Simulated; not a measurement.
# TaAs (TaAs, measured cell): relaxing the atoms and phonons, part 2 of 2

The task, for TaAs (TaAs, measured cell): 2 runs in a chain (relaxing the atoms and phonons).

DFT PBE, scalar-relativistic, plane waves, PAW.

**3. Phonons**

It takes the final geometry of step 2.

Contents of input.yaml:

```yaml
crystal:
  lattice:
    - [-1.71823, 1.71823, 5.82085]
    - [1.71823, -1.71823, 5.82085]
    - [1.71823, 1.71823, -5.82085]
  atoms:
    - { symbol: Ta, position: [-0.0002822642, -0.0002822642, 0.0] }
    - { symbol: Ta, position: [0.7497177358, 0.2497177358, 0.5] }
    - { symbol: As, position: [0.4175822642, 0.4175822642, 0.0] }
    - { symbol: As, position: [1.1675822642, 0.6675822642, 0.5] }
scf:
  occupations: { method: gaussian, width: 0.02 }
output: {}
hamiltonian:
  xc: pbe
basis:
  ecutwfc: 460
kpoints:
  mp_grid: { grid: [12, 12, 12] }
phonons:
  method: dfpt
  dielectric: false
  eigenvectors: true
```

Command:

```sh
dft run input.yaml --threads 8 --pin off --max-ram 24576MiB --backend cpu --events-out ev --progress --plain --runs-dir out
```

What it wrote:

```text
Warning: RAYON_NUM_THREADS=8 ignored (pool sized by the plan → 8); use --threads N
zone centre: on kpoints.mp_grid the ground state, and the responses unless they are solved on pairs of k-points, stand on 280 of the mesh's 1728 k-points, reduced under 4 symmetry operations, with k and −k counted as one. Each operation leaves every solved displacement unchanged or reverses it
Engine: dft, x86_64-unknown-linux-gnu
Pseudopotentials: kind: paw
Pseudopotential: Ta, paw, valence charge 13, recommended cutoff 420 eV (normal), Ta.paw
Pseudopotential: As, paw, valence charge 15, recommended cutoff 420 eV (normal), As.paw
Functional definition: PBE
  parameter kappa = 0.804
  parameter beta = 0.06672455060314922
  exchange = pbe_x(kappa = kappa, mu = beta*pi^2/3)
  correlation = pbe_c(beta = beta)
Crystal: 4 atoms, lattice volume = 68.740 Å³
Basis set: ecut = 460 eV, 1521 PW (Γ), exchange–correlation on 96×96×96 points (8 copies of the dense FFT grid, shifted against one another)
Bands: 34, of which v1, the nominal top of the filled ones, is band 28 counted from 1 (27 counted from 0)
Symmetry: 8 space group operations
k-points: 280 of 1728 (irreducible under 4 space group operations, time reversal used)
Non-local potential: Ta, projectors of the file, l = 0: 3, l = 1: 2, l = 2: 2, l = 3: 1
Non-local potential: As, projectors of the file, l = 0: 2, l = 1: 2, l = 2: 3, l = 3: 1
PAW form: soft (Blöchl's): semilocal exchange-correlation on the pseudo side does not see the compensation charge
PAW one-centre angular grid: Ta, 590 points (default); XC on 64 Gauss nodes
PAW one-centre angular grid: As, 590 points (default); XC on 64 Gauss nodes
Initial density: superposition of atomic densities (neutral atoms: chi_scale 0, normalization atom), corrected by the library's trained network
Initial wavefunctions: pseudopotential atomic-orbital guess
Functional: x = pbe(κ = 0.804, μ = 0.2195149727645171), c = pbe(β = 0.06672455060314922)
SCF iter   1: F=—  HF=-29578.936694 eV  |F-HF|=—  |Δ(HF+E_count)|=         —  Δρ=7.45e-3  dr2=3.30e-2  ethr=1.77e-3  ⟨swp⟩=6.0  Hψ=38686  notcnv=0
preconditioner: auto → Resta (q_TF=auto, 2.637 Å⁻¹)  ε∞=7.9  [insulator: Δε(μ)=0.027 eV  Ē_g=7.617 eV  σ=0.020 eV  W_gap=0.61  n_scr=24 (ndim 8)  ℏωp=20.0 eV  f_vac=0.000  D(μ)=0.58/eV (n_scr^D=2)  ε∞_Penn≈7.9]
SCF iter   2: F=—  HF=-29578.933836 eV  |F-HF|=—  |Δ(HF+E_count)|=   2.86e-3  Δρ=4.19e-3  dr2=9.38e-3  ethr=5.89e-5  ⟨swp⟩=2.0  Hψ=13026  notcnv=0  defer=404
SCF iter   3: F=—  HF=-29578.933586 eV  |F-HF|=—  |Δ(HF+E_count)|=   2.50e-4  Δρ=6.41e-4  dr2=2.20e-4  ethr=1.68e-5  ⟨swp⟩=3.0  Hψ=17430  notcnv=0  defer=404
SCF iter   4: F=—  HF=-29578.933444 eV  |F-HF|=—  |Δ(HF+E_count)|=   1.42e-4  Δρ=2.68e-4  dr2=4.01e-5  ethr=3.93e-7  ⟨swp⟩=2.0  Hψ=16396  notcnv=0  defer=404
SCF iter   5: F=—  HF=-29578.933443 eV  |F-HF|=—  |Δ(HF+E_count)|=   8.83e-7  Δρ=4.39e-5  dr2=1.45e-6  ethr=7.17e-8  ⟨swp⟩=2.0  Hψ=11142  notcnv=0  defer=404
SCF iter   6: F=—  HF=-29578.933418 eV  |F-HF|=—  |Δ(HF+E_count)|=   2.54e-5  Δρ=8.55e-6  dr2=4.56e-8  ethr=2.59e-9  ⟨swp⟩=2.8  Hψ=14878  notcnv=0  defer=404
SCF iter   7: F=—  HF=-29578.933418 eV  |F-HF|=—  |Δ(HF+E_count)|=   8.03e-9  Δρ=1.62e-6  dr2=1.74e-9  ethr=8.15e-11  ⟨swp⟩=2.0  Hψ=11796  notcnv=0  defer=404
SCF iter   8: F=—  HF=-29578.933418 eV  |F-HF|=—  |Δ(HF+E_count)|=  8.44e-10  Δρ=3.13e-7  dr2=5.70e-11  ethr=3.11e-12  ⟨swp⟩=2.0  Hψ=11892  notcnv=0  defer=404
SCF iter   9: F=-29578.933418 eV  HF=-29578.933418 eV  |F-HF|=7.28e-12  |Δ(HF+E_count)|=  3.64e-11  Δρ=4.62e-8  dr2=1.09e-12  ethr=1.00e-12  ⟨swp⟩=10.2  Hψ=45761  notcnv=0
SCF 1 converged in 9 iterations: F = -29578.933418 eV  dr2 = 1.09e-12
DFPT response loops at Γ: preconditioner auto → Kerker (q_TF=auto, 2.637 Å⁻¹) (partly filled bands, converged f_vac=0.000); β = 1.00, the filter's whole step (`scf.mixing.beta` (0.50) is not read by the response loops under this deck's `scf.mixing.preconditioner`; to damp them name `kerker` or `kerker_dos`, under which they read `scf.mixing.beta`, and type it under 1.00, their step now; both keys bind the ground state too); Broyden in place of MSR1
SCF converged after 9 iterations
Free energy (F): -29578.933418 eV
Harris-Foulkes:  -29578.933418 eV  (|F-HF|=7.28e-12)
Internal energy: -29578.933306 eV  (E = F + TS)
E sigma→0 (E₀):  -29578.933362 eV
Entropy (-TS):   -0.000112 eV (-0.028 meV/atom)
Fermi energy:    17.315107 eV
--- Per-component energies (eV) ---
  E_band       = -539.038485
  E_kinetic    = 944.961388
  E_local      = -4009.011580  (includes V_loc(G=0)·N_el)
  E_nonlocal   = -1310.833652
  E_hartree    = 2086.727791
  E_xc         = -598.892343
  E_vxc        = -571.654636  (∫ρ·V_xc dr)
  E_paw        = -20466.096834  (= ΣΔE_a)
  E_vpaw       = 234.044255  (= ΣTr[D̂ρ^β])
  E_aug_tail   = 0.000194  (compensation charges beyond the density's cutoff)
  E_ewald      = -6225.788272
  E_smearing   = -0.000112  (= −TS)
  E_closure    = 0.000000  (closes the sum)
  Σ components = -29578.933418   (vs F -29578.933418, Δ=0.00e0)
--- Band table (eV; the first three rows and the last of 280) ---
  k-point 0: bands = ["-50.9909", "-50.9797", "-18.4733", "-18.4733", "-18.4413", "-18.4380", "-18.4254", "-18.4237", "-18.4237", "-18.4235", "-18.4211", "-18.4117", "-17.6029", "-17.5305", "-17.5305", "-17.4043", "-17.4043", "-17.3398", "3.2098", "5.7747", "10.2737", "14.1478", "14.7924", "14.7924", "14.9185", "15.3445", "15.6415", "15.6415", "18.2052", "18.8959", "19.6909", "20.4172", "20.4172", "20.7300"]
  k-point 1: bands = ["-50.9901", "-50.9793", "-18.4763", "-18.4749", "-18.4404", "-18.4359", "-18.4329", "-18.4287", "-18.4230", "-18.4209", "-18.4160", "-18.4115", "-17.5966", "-17.5405", "-17.5379", "-17.4156", "-17.4089", "-17.3391", "3.3971", "5.8468", "10.3898", "13.7420", "14.5384", "14.5991", "14.6483", "15.1901", "15.7810", "15.9636", "17.8969", "18.4980", "19.8682", "20.0556", "20.5179", "20.9491"]
  k-point 2: bands = ["-50.9878", "-50.9782", "-18.4844", "-18.4741", "-18.4463", "-18.4414", "-18.4340", "-18.4333", "-18.4201", "-18.4197", "-18.4116", "-18.4107", "-17.5890", "-17.5586", "-17.5548", "-17.4446", "-17.4227", "-17.3384", "3.9196", "6.0097", "10.7883", "12.8549", "13.5977", "13.8733", "14.1486", "15.4818", "16.2399", "16.3909", "17.6310", "17.6898", "19.5377", "20.2471", "20.8246", "21.0914"]
  k-point 279: bands = ["-50.9853", "-50.9853", "-18.4799", "-18.4799", "-18.4365", "-18.4365", "-18.4245", "-18.4245", "-18.4201", "-18.4201", "-18.4151", "-18.4151", "-17.5464", "-17.5464", "-17.4723", "-17.4723", "-17.3902", "-17.3902", "4.2318", "4.2318", "12.7297", "12.7297", "14.3775", "14.3775", "14.4584", "14.4584", "16.3489", "16.3489", "18.5309", "18.5309", "19.6499", "19.6499", "20.4654", "20.4654"]
--- Phonons (Γ-DFPT): 6 representative perturbations + reference, on 280 of 1728 k-points (Σ response iterations 18) ---
  k mesh reduced under 4 symmetry operations, with k and −k counted as one. Each operation leaves every solved displacement unchanged or reverses it
  ASR residual: 3.255e-5 → 0.000e0 eV/Å²; symmetrization residual: 1.658e-6 eV/Å²
  ASR residual per site (eV/Å²): 3.25e-5 3.25e-5 2.85e-5 2.85e-5
  Γ frequencies (cm⁻¹): 0.00 0.00 0.00 124.01 124.01 168.32 232.49 232.49 250.21 256.37 256.37 259.28
  non-analytic LO–TO correction: not included (Born effective charges unavailable; polar crystals: no LO–TO splitting at Γ)
```

Wall time 2.3 min (8 threads of AMD EPYC 7R13 (Zen 3), shared host); peak memory 2.7 GiB.

The optical modes at Γ, the three translations left out (i: imaginary):

```tsv
cm⁻¹	THz	modes
124	3.72	2
168	5.05	1
232	6.97	2
250	7.50	1
256	7.69	2
259	7.77	1
```

Displacements in the lowest optical mode (124 cm⁻¹), eigenvector over the root of the mass, scaled so that the longest move is 1. It is one member of a degenerate level, so its direction within the level is arbitrary.

```tsv
atom	x	y	z
Ta1	0.11	-0.99	0.00
Ta2	-0.14	0.76	0.00
As3	0.14	-0.39	0.00
As4	-0.06	0.96	0.00
```

Displacements in the highest mode (259 cm⁻¹), eigenvector over the root of the mass, scaled so that the longest move is 1.

```tsv
atom	x	y	z
Ta1	0.00	0.00	0.07
Ta2	0.00	0.00	-0.07
As3	0.00	0.00	1.00
As4	0.00	0.00	-1.00
```

**4. Results**

The summary covers parts 1 to 2.

```
step  volume (Å³/atom)  pressure (GPa)  energy (eV)  gap on the mesh (eV)  time
   2             17.18             4.3   -29578.933                  0.00  26 s
```

```
          quantity            value
optical modes at Γ  124 to 259 cm⁻¹
```

**Reading.** No zone-centre mode is imaginary. That tests stability at Γ alone. Measured lines, each beside the nearest calculated frequency (matched by position alone): 252 measured, 250 calculated; 172 measured, 168 calculated; 259 measured, 259 calculated cm⁻¹; the first is 251.9 cm⁻¹ (300 K; “Raman study of lattice dynamics in Weyl semimetal TaAs”, 2015, arxiv:1506.04509). The runs treat Ta without spin-orbit coupling.
